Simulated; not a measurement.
**GeB4P: from a guess to a relaxed structure**

Where does this trial cell of GeB4P go when cell and atoms are let free?

Program: an electronic-structure code. Level of theory: DFT PBE, scalar-relativistic, plane waves, PAW. These are calculated values, not measurements.

**1. The system as given**

It takes space group R-3m (No. 166, trigonal). Conventional cell: a = 3.426 Å, b = 3.426 Å, c = 16.772 Å, α = 90.00°, β = 90.00°, γ = 120.00°. Ge (site symmetry -3m) is surrounded by 8 B at 2.12 to 2.15 Å. B (site symmetry 3m) is surrounded by 1 P at 2.04 Å and 3 Ge at 2.12 Å. B (site symmetry 3m) has 3 P at 2.08 Å and 1 Ge at 2.15 Å and 6 B at 2.36 to 2.42 Å in its first shell of neighbours. P (site symmetry -3m) has 8 B at 2.04 to 2.08 Å in its first shell of neighbours.

As a file:

```xyz
6
Lattice="1.7129 0.9890 5.5905 -1.7129 0.9890 5.5905 0.0000 -1.9779 5.5905" Properties=species:S:1:pos:R:3 pbc="T T T"
Ge    0.0000    0.0000    0.0000
B     0.0000    0.0000   10.4220
B     0.0000    0.0000    2.1523
B     0.0000    0.0000   14.6193
B     0.0000    0.0000    6.3496
P     0.0000    0.0000    8.3858
```

The cell is invented: species swapped into a database cell of TiVH4 (R-3m, No. 166), with Ge on the Ti sites, P on the V sites and B on the H sites. The dimensions are guesses.

**2. The guess as it stands, on a coarse mesh**

Input file input.yaml:

```yaml
crystal:
  lattice:
    - [1.71291909, 0.98895429, 5.59054767]
    - [-1.71291909, 0.98895429, 5.59054767]
    - [0.0, -1.97790859, 5.59054767]
  atoms:
    - { symbol: Ge, position: [0.0, 0.0, 0.0] }
    - { symbol: B, position: [0.62140846, 0.62140846, 0.62140846] }
    - { symbol: B, position: [0.12833098, 0.12833098, 0.12833098] }
    - { symbol: B, position: [0.87166902, 0.87166902, 0.87166902] }
    - { symbol: B, position: [0.37859154, 0.37859154, 0.37859154] }
    - { symbol: P, position: [0.5, 0.5, 0.5] }
basis:
  ecutwfc: 420
kpoints:
  mp_grid: { grid: [6, 6, 6] }
hamiltonian:
  xc: pbe
scf:
  occupations: { method: gaussian, width: 0.1 }
  lower_state_search: "off"
output:
  forces: true
  stress: true
  eigenvalues: true
```

Launch:

```console
dft run input.yaml --threads 1 --pin off --max-ram 2560MiB --backend cpu --events-out ev --progress --plain --runs-dir out
```

Log, shortened:

```text
[...]
SCF converged after 7 iterations
Free energy (F): -5665.646186 eV
[...]
E sigma→0 (E₀):  -5665.639587 eV
Entropy (-TS):   -0.013196 eV (-2.199 meV/atom)
Fermi energy:    12.419485 eV
[...]
--- Forces (eV/Å), atoms counted from 1 ---
  atom   1  Ge    -0.00000000    -0.00000000    -0.00000000
  atom   2  B     -0.00000000     0.00000000    -1.06202426
  atom   3  B     -0.00000000    -0.00000000     0.66649966
  atom   4  B      0.00000000     0.00000000    -0.66649966
  atom   5  B      0.00000000    -0.00000000     1.06202426
  atom   6  P      0.00000000     0.00000000    -0.00000000
[...]
--- Stress (GPa, compression-positive) ---
       13.938497       0.000000       0.000000
        0.000000      13.938497      -0.000000
        0.000000      -0.000000      18.064740
  P = ⅓ Tr σ = 15.3139 GPa (153.139 kbar)
--- Band table (eV; the first three rows and the last of 32) ---
  k-point 0: bands = ["-12.8419", "-12.8180", "-12.8180", "-12.7469", "-12.7469", "-4.7216", "-1.2305", "0.8529", "8.2264", "8.2264", "10.0406", "10.0706", "10.0706", "11.5185", "11.6833", "11.8014", "11.8014", "12.0599", "12.0599", "13.6584", "15.4644", "17.4152"]
[...]
```

It took 3.4 s on 1 thread of Arm Neoverse V1, shared host; peak memory 0.32 GiB.

The probe gives pressure 15.3 GPa, largest force 1.06 eV/Å, gap on this mesh none (metal). A cheap, loose relaxation comes first.

(Continued in part 2 of 3.)
